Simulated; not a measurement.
# GePH₃ (singlet): correlated methods under varied settings

Aim: run GePH₃ (singlet) at one geometry under a spread of methods and options, and see what each costs and gives.

The runs use an electronic-structure code, Gaussian basis; the settings change from run to run.

28 further runs of the same task are left out: 13 that didn't finish, 15 set aside as unsound or not needed.

### Step 1. The system

The geometry is a PBE0/def2-TZVP stationary point (not a proven minimum) of the parent state, kept for this charge and spin. No spin-orbit coupling is included. The filled d shell of Ge may be among the frozen orbitals whatever the setting's name suggests; the logs give the count.

5 atoms, charge 0, spin multiplicity 1.

Atoms are counted from 1 here; the program's logs count them from 0.

Bond lengths: Ge1–P2 2.301 Å, Ge1–H3 1.555 Å, P2–H4 1.419 Å, P2–H5 1.419 Å. Angles: P2–Ge1–H3 114.3°, Ge1–P2–H4 99.5°, Ge1–P2–H5 99.5°, H4–P2–H5 94.2°.

### Step 2. CISD/6-31G

in.yaml

```yaml
crystal:
  periodic: [false, false, false]
  atoms:
    - {symbol: Ge, position_ang: [0.000000, 0.059201, 0.707611]}
    - {symbol: P, position_ang: [0.000000, -0.146566, -1.583698]}
    - {symbol: H, position_ang: [0.000000, -1.295377, 1.470772]}
    - {symbol: H, position_ang: [1.039454, 0.766426, -1.900032]}
    - {symbol: H, position_ang: [-1.039454, 0.766426, -1.900032]}
basis:
  gaussian: {orbitals: 6-31G}
correlation: {active_space: {ras: {orbitals: [11, 0, 23], electrons: 22, max_holes: 2, max_particles: 2}, fixed_orbitals: true}}
output: {forces: true}
```

Command:

```bash
> dft run in.yaml --threads 1 --pin off --events-out ev --progress --plain --max-ram 2393MiB
```

What it wrote:

```text
Functional definition: HF
  name "HF"
  cite "Fock, Z. Phys. 61, 126 (1930) doi:10.1007/BF01340294"
  parent pbe
  exchange = exact_x
  correlation = 0
486 factors; integrals over basis functions are off by at most 4.3e-4 eV
mean field evaluation 1: about -65779.5675 eV, gradient 1.1e1 eV
mean field evaluation 2: about -65779.6381 eV, gradient 1.1e1 eV
mean field evaluation 4: about -65780.2689 eV, gradient 1.4e0 eV
mean field evaluation 8: about -65780.2783 eV, gradient 1.6e-4 eV
mean field -65780.27826145 eV, -2417.3806386344 hartree, gradient 1.5e-6 eV, S^2 0.000000; 0 other end points of the search recorded, 0 dependent functions left out
reference -65780.27826145 eV, -2417.3806386344 hartree; 25, 25 occupied and 23, 23 virtual orbitals, 486 factors
state -65787.04515888 eV, -2417.6293175280 hartree
the calculation of the forces begins
mean field evaluation 16: about -65780.2783 eV, gradient 5.3e-6 eV
Total energy: -65787.04515888 eV, -2417.6293175280 hartree
Atom 0 at     0.000000     0.059201     0.707611 Å, force    -0.000000     2.291620     2.626161 eV/Å
Atom 1 at     0.000000    -0.146566    -1.583698 Å, force    -0.000000    -1.835733    -2.433881 eV/Å
Atom 2 at     0.000000    -1.295377     1.470772 Å, force    -0.000000    -1.196171    -0.484111 eV/Å
Atom 3 at     1.039454     0.766426    -1.900032 Å, force     0.445397     0.370142     0.145916 eV/Å
Atom 4 at    -1.039454     0.766426    -1.900032 Å, force    -0.445397     0.370142     0.145916 eV/Å
Dipole moment:    -0.000000     0.061615     0.139959 e Å
```

Wall time 7 s (1 thread of AMD EPYC, shared host).

From the report: 47,434 determinants.

### Step 3. BCCD on RHF/def2-SVP

in.yaml: that of step 2 with these lines changed.

```diff
@@ -9,4 +9,5 @@
 basis:
-  gaussian: {orbitals: 6-31G}
-correlation: {active_space: {ras: {orbitals: [11, 0, 23], electrons: 22, max_holes: 2, max_particles: 2}, fixed_orbitals: true}}
-output: {forces: true}
+  gaussian: {orbitals: def2-SVP}
+magnetization: {spin_polarized: false}
+hamiltonian: {pseudopotentials: {relativity: scalar}}
+correlation: {method: bccd, electrons: outside_noble_gas}
```

Launched as before.

What it wrote (excerpt; [...] marks lines left out):

```text
Functional definition: HF
  name "HF"
  cite "Fock, Z. Phys. 61, 126 (1930) doi:10.1007/BF01340294"
  parent pbe
[...]
628 factors; integrals over basis functions are off by at most 1.3e-3 eV
[...]
mean field -66267.54606449 eV, -2435.2874001138 hartree, gradient 1.3e-6 eV, S^2 0.000000; 1 other end points of the search recorded, 0 dependent functions left out; unrestricted orbitals would lower it
determinant -66267.54606449 eV, -2435.2874001138 hartree, with singles and doubles -66274.09537645 eV, -2435.5280828892 hartree
determinant -66264.10033106 eV, -2435.1607717462 hartree, with singles and doubles -66270.87342223 eV, -2435.4096782554 hartree
19 core orbitals not correlated: weight in the atoms' cores, before any rotation towards them, 0.999 or more for the frozen orbitals, at most 0.000 for the correlated occupied ones
reference -66267.54606449 eV, -2435.2874001138 hartree; 6, 6 occupied and 40, 40 virtual orbitals, 628 factors
second order -5.40042771 eV of doubles, -0.00000000 eV of singles
cycle   1  -6.54313694 eV  change    6.2e-3 eV  update   3.6e-3
[...]
cycle   8  -6.54202214 eV  change   -4.0e-6 eV  update   2.0e-6
Total energy: -66274.08808662 eV, -2435.5278149931 hartree
Relativity: scalar
```

Run time: 3.6 s. Hardware: 1 thread of AMD EPYC, shared host.

From the report: correlation -6.5420 eV; largest double amplitude 0.08.

### Step 4. BCCD on RHF/cc-pVDZ

in.yaml: that of step 3 with these lines changed.

```diff
@@ -9,5 +9,5 @@
 basis:
-  gaussian: {orbitals: def2-SVP}
+  gaussian: {orbitals: cc-pVDZ}
 magnetization: {spin_polarized: false}
-hamiltonian: {pseudopotentials: {relativity: scalar}}
-correlation: {method: bccd, electrons: outside_noble_gas}
+correlation: {method: bccd, electrons: valence}
+scf: {omitted_lower_state_checks: [cluster_reference]}
```

The command is unchanged.

What it wrote (excerpt; [...] marks lines left out):

```text
Functional definition: HF
  name "HF"
  cite "Fock, Z. Phys. 61, 126 (1930) doi:10.1007/BF01340294"
  parent pbe
[...]
651 factors; integrals over basis functions are off by at most 1.2e-3 eV
[...]
mean field -65790.60575599 eV, -2417.7601670585 hartree, gradient 3.0e-6 eV, S^2 0.000000; 0 other end points of the search recorded, 0 dependent functions left out; unrestricted orbitals would lower it
14 core orbitals not correlated: weight in the atoms' cores, before any rotation towards them, 1.000 or more for the frozen orbitals, at most 0.000 for the correlated occupied ones
reference -65790.60575599 eV, -2417.7601670585 hartree; 11, 11 occupied and 35, 35 virtual orbitals, 651 factors
second order -5.91793296 eV of doubles, -0.00000000 eV of singles
cycle   1  -6.71422224 eV  change   -8.0e-1 eV  update   8.0e-2
[...]
cycle  10  -7.05683101 eV  change   -2.0e-6 eV  update   1.2e-5
Total energy: -65797.66258701 eV, -2418.0195008150 hartree
Checks for a lower state left out: cluster_reference
```

It took 2.9 s on 1 thread of AMD EPYC, shared host.

From the report: correlation -7.0568 eV; largest double amplitude 0.08.

### Step 5. CISD/cc-pVDZ

in.yaml: that of step 4 with these lines changed.

```diff
@@ -10,4 +10,4 @@
   gaussian: {orbitals: cc-pVDZ}
-magnetization: {spin_polarized: false}
-correlation: {method: bccd, electrons: valence}
-scf: {omitted_lower_state_checks: [cluster_reference]}
+correlation: {active_space: {ras: {orbitals: [6, 0, 35], electrons: 12, max_holes: 2, max_particles: 2}, fixed_orbitals: true}}
+scf: {lower_state_search: off}
+output: {forces: true}
```

The command is unchanged.

What it wrote (excerpt; [...] marks lines left out):

```text
Functional definition: HF
  name "HF"
  cite "Fock, Z. Phys. 61, 126 (1930) doi:10.1007/BF01340294"
  parent pbe
[...]
651 factors; integrals over basis functions are off by at most 1.2e-3 eV
[...]
mean field -65790.60575599 eV, -2417.7601670585 hartree, gradient 3.0e-6 eV, S^2 0.000000; 0 other end points of the search recorded, 0 dependent functions left out
reference -65790.60575599 eV, -2417.7601670585 hartree; 25, 25 occupied and 35, 35 virtual orbitals, 651 factors
state -65796.55555359 eV, -2417.9788180874 hartree
[...]
Total energy: -65796.55555359 eV, -2417.9788180874 hartree
Atom 0 at     0.000000     0.059201     0.707611 Å, force     0.000000     2.249047     1.934378 eV/Å
Atom 1 at     0.000000    -0.146566    -1.583698 Å, force    -0.000000    -1.674790    -2.198555 eV/Å
Atom 2 at     0.000000    -1.295377     1.470772 Å, force    -0.000000    -1.009938    -0.626343 eV/Å
Atom 3 at     1.039454     0.766426    -1.900032 Å, force     0.080793     0.217840     0.445260 eV/Å
Atom 4 at    -1.039454     0.766426    -1.900032 Å, force    -0.080793     0.217840     0.445260 eV/Å
Dipole moment:    -0.000000     0.044657     0.049301 e Å
Checks for a lower state left out: starts, cluster_reference, orbital_swaps, neighbouring_geometries, increment
```

Run time: 6.5 s. Hardware: 1 thread of AMD EPYC, shared host.

From the report: 31,985 determinants.

### Step 6. CCSD(T)/cc-pVDZ

in.yaml: that of step 5 with these lines changed.

```diff
@@ -10,4 +10,5 @@
   gaussian: {orbitals: cc-pVDZ}
-correlation: {active_space: {ras: {orbitals: [6, 0, 35], electrons: 12, max_holes: 2, max_particles: 2}, fixed_orbitals: true}}
-scf: {lower_state_search: off}
-output: {forces: true}
+magnetization: {spin_polarized: true, initial_magnetization: 0}
+hamiltonian: {xc: {name: PBE0}}
+correlation: {method: ccsd_t, electrons: outside_noble_gas, diis_vectors: 1}
+scf: {lower_state_search: light}
```

The command is unchanged.

What it wrote (excerpt; [...] marks lines left out):

```text
Functional definition: PBE0
  name "PBE0"
  cite "Adamo & Barone, J. Chem. Phys. 110, 6158 (1999) doi:10.1063/1.478522"
  cite "Perdew, Burke & Ernzerhof, Phys. Rev. Lett. 77, 3865 (1996) doi:10.1103/PhysRevLett.77.3865"
  parent pbe
[...]
651 factors; integrals over basis functions are off by at most 1.2e-3 eV
[...]
mean field -65842.56547639 eV, -2419.6696515636 hartree, gradient 6.9e-6 eV, S^2 0.428951; 7 other end points of the search recorded, 0 dependent functions left out
19 core orbitals not correlated: weight in the atoms' cores, before any rotation towards them, 0.999 or more for the frozen orbitals, at most 0.000 for the correlated occupied ones
reference -65790.36343962 eV, -2417.7512620959 hartree; 6, 6 occupied and 35, 35 virtual orbitals, 651 factors
second order -5.49013809 eV of doubles, -0.20680895 eV of singles
cycle   1  -6.32757335 eV  change   -6.4e-1 eV  update   6.6e-2
[...]
cycle  37  -6.63210995 eV  change   -3.3e-6 eV  update   4.6e-6
perturbative correction -0.20102813 eV, -0.0073876477 hartree
Total energy: -65797.19657770 eV, -2418.0023752889 hartree
```

Wall time 18 s (1 thread of AMD EPYC, shared host).

From the report: ⟨S²⟩ of the determinant 0.429 (pure singlet: 0.00); correlation -6.8331 eV; T1 0.054; largest double amplitude 0.07. The orbitals are Kohn-Sham ones, so correlation energy and T1 don't compare with those on Hartree-Fock orbitals.

### Step 7. CCSD/cc-pVDZ

in.yaml: that of step 6 with these lines changed.

```diff
@@ -12,3 +12,3 @@
 hamiltonian: {xc: {name: PBE0}}
-correlation: {method: ccsd_t, electrons: outside_noble_gas, diis_vectors: 1}
-scf: {lower_state_search: light}
+correlation: {method: ccsd, electrons: outside_noble_gas}
+scf: {lower_state_search: full}
```

The command is unchanged.

What it wrote (excerpt; [...] marks lines left out):

```text
Functional definition: PBE0
  name "PBE0"
  cite "Adamo & Barone, J. Chem. Phys. 110, 6158 (1999) doi:10.1063/1.478522"
  cite "Perdew, Burke & Ernzerhof, Phys. Rev. Lett. 77, 3865 (1996) doi:10.1103/PhysRevLett.77.3865"
  parent pbe
[...]
651 factors; integrals over basis functions are off by at most 1.2e-3 eV
[...]
mean field -65842.56547639 eV, -2419.6696515636 hartree, gradient 6.9e-6 eV, S^2 0.428951; 9 other end points of the search recorded, 0 dependent functions left out
19 core orbitals not correlated: weight in the atoms' cores, before any rotation towards them, 0.999 or more for the frozen orbitals, at most 0.000 for the correlated occupied ones
reference -65790.36343962 eV, -2417.7512620959 hartree; 6, 6 occupied and 35, 35 virtual orbitals, 651 factors
second order -5.49013809 eV of doubles, -0.20680895 eV of singles
cycle   1  -6.32757335 eV  change   -6.4e-1 eV  update   6.6e-2
[...]
cycle  15  -6.63212884 eV  change   -1.1e-6 eV  update   9.1e-6
Total energy: -65796.99556846 eV, -2417.9949883355 hartree
```

Run time: 20 s. Hardware: 1 thread of AMD EPYC, shared host.

From the report: ⟨S²⟩ of the determinant 0.429 (pure singlet: 0.00); correlation -6.6321 eV; T1 0.054; largest double amplitude 0.07. The orbitals are Kohn-Sham ones, so correlation energy and T1 don't compare with those on Hartree-Fock orbitals.

### Step 8. BCCD on UHF/cc-pVDZ

in.yaml: that of step 7 with these lines changed.

```diff
@@ -11,4 +11,2 @@
 magnetization: {spin_polarized: true, initial_magnetization: 0}
-hamiltonian: {xc: {name: PBE0}}
-correlation: {method: ccsd, electrons: outside_noble_gas}
-scf: {lower_state_search: full}
+correlation: {method: bccd, electrons: outside_noble_gas}
```

Launched as before.

What it wrote (excerpt; [...] marks lines left out):

```text
Functional definition: HF
  name "HF"
  cite "Fock, Z. Phys. 61, 126 (1930) doi:10.1007/BF01340294"
  parent pbe
[...]
651 factors; integrals over basis functions are off by at most 1.2e-3 eV
[...]
mean field -65790.86520293 eV, -2417.7697015575 hartree, gradient 1.4e-6 eV, S^2 0.647757; 12 other end points of the search recorded, 0 dependent functions left out
determinant -65790.86520293 eV, -2417.7697015575 hartree, with singles and doubles -65797.13188708 eV, -2417.9999979525 hartree
determinant -65790.32926819 eV, -2417.7500063192 hartree, with singles and doubles -65796.60479645 eV, -2417.9806277289 hartree
determinant -65790.86520293 eV, -2417.7697015575 hartree, with singles and doubles -65797.17580231 eV, -2418.0016118075 hartree
determinant -65790.32926819 eV, -2417.7500063192 hartree, with singles and doubles -65796.61746406 eV, -2417.9810932551 hartree
19 core orbitals not correlated: weight in the atoms' cores, before any rotation towards them, 1.000 or more for the frozen orbitals, at most 0.000 for the correlated occupied ones
reference -65790.86520293 eV, -2417.7697015575 hartree; 6, 6 occupied and 35, 35 virtual orbitals, 651 factors
second order -5.14247796 eV of doubles, -0.00000000 eV of singles
cycle   1  -6.35225538 eV  change   -4.2e-2 eV  update   3.0e-2
[...]
cycle  20  -6.31593753 eV  change    1.4e-5 eV  update   3.2e-6
Total energy: -65797.18114046 eV, -2418.0018079807 hartree
```

Run time: 28 s. Hardware: 1 thread of AMD EPYC, shared host.

From the report: ⟨S²⟩ of the determinant 0.648 (pure singlet: 0.00); correlation -6.3159 eV; largest double amplitude 0.08. The determinant is far from a pure spin state, so its energy mixes those of several spin states (harmless only where they are near-degenerate, as at dissociation).

### Step 9. CCSDT on RHF/cc-pVDZ

in.yaml: that of step 8 with these lines changed.

```diff
@@ -9,4 +9,4 @@
 basis:
-  gaussian: {orbitals: cc-pVDZ}
-magnetization: {spin_polarized: true, initial_magnetization: 0}
-correlation: {method: bccd, electrons: outside_noble_gas}
+  gaussian: {orbitals: cc-pVDZ, point_charges: [{charge: -0.50, position_ang: [3.684, 0.945, 0.417]}]}
+magnetization: {spin_polarized: false}
+correlation: {method: ccsdt, electrons: outside_noble_gas}
```

The command is unchanged.

What it wrote (excerpt; [...] marks lines left out):

```text
Functional definition: HF
  name "HF"
  cite "Fock, Z. Phys. 61, 126 (1930) doi:10.1007/BF01340294"
  parent pbe
[...]
1188 factors; integrals over basis functions are off by at most 1.6e-7 eV
[...]
mean field -65790.82276705 eV, -2417.7681420679 hartree, gradient 6.1e-6 eV, S^2 0.000000; 0 other end points of the search recorded, 0 dependent functions left out; unrestricted orbitals would lower it
19 core orbitals not correlated: weight in the atoms' cores, before any rotation towards them, 0.999 or more for the frozen orbitals, at most 0.000 for the correlated occupied ones
reference -65790.82276705 eV, -2417.7681420679 hartree; 6, 6 occupied and 35, 35 virtual orbitals, 1188 factors
second order -5.41146711 eV of doubles, -0.00000000 eV of singles
cycle   1  -6.22220724 eV  change   -8.1e-1 eV  update   8.6e-2
[...]
cycle  20  -6.78310090 eV  change   -8.7e-7 eV  update   1.2e-6
Total energy: -65797.60586795 eV, -2418.0174164281 hartree
```

Wall time 25 s (1 thread of AMD EPYC, shared host); peak memory 0.25 GiB.

From the report: correlation -6.7831 eV; T1 0.014; largest double amplitude 0.10.

### Step 10. All runs side by side

Where basis and cores are those of an earlier RCCSDT(Q)/cc-pVDZ run (-65797.4213 eV), and the state is the same kind, the miss against it is given.

| level | correlated | functions | energy (eV) | from RCCSDT(Q) (meV) | time |
| --- | --- | --- | --- | --- | --- |
| CISD/6-31G | valence | 48 | -65787.0452 |  | 7 s |
| BCCD on RHF/def2-SVP (relativity set) | outside noble gas | 65 | -66274.0881 |  | 3.6 s |
| BCCD on RHF/cc-pVDZ | valence | 60 | -65797.6626 |  | 2.9 s |
| CISD/cc-pVDZ | outside noble gas | 60 | -65796.5556 | 865.7 | 6.5 s |
| CCSD(T)/cc-pVDZ (on PBE0 orbitals) | outside noble gas | 60 | -65797.1966 | 224.7 | 18 s |
| CCSD/cc-pVDZ (on PBE0 orbitals) | outside noble gas | 60 | -65796.9956 | 425.7 | 20 s |
| BCCD on UHF/cc-pVDZ | outside noble gas | 60 | -65797.1811 | 240.1 | 28 s |
| CCSDT on RHF/cc-pVDZ (beside a point charge) | outside noble gas | 60 | -65797.6059 |  | 25 s |

### Step 11. Summary of results

| quantity | value |
| --- | --- |
| runs | 8 |
| quickest | BCCD on RHF/cc-pVDZ, 2.9 s |
| slowest | BCCD on UHF/cc-pVDZ, 28 s |

Total energies in different bases, with other cores or another treatment of relativity can't be set against each other. BCCD on UHF/cc-pVDZ took 10 times as long as BCCD on RHF/cc-pVDZ; the jobs differ in more than the method. Among the correlated runs with a miss given, it spans +225 to +866 meV. Cores frozen from Kohn-Sham orbitals shift the total energy.
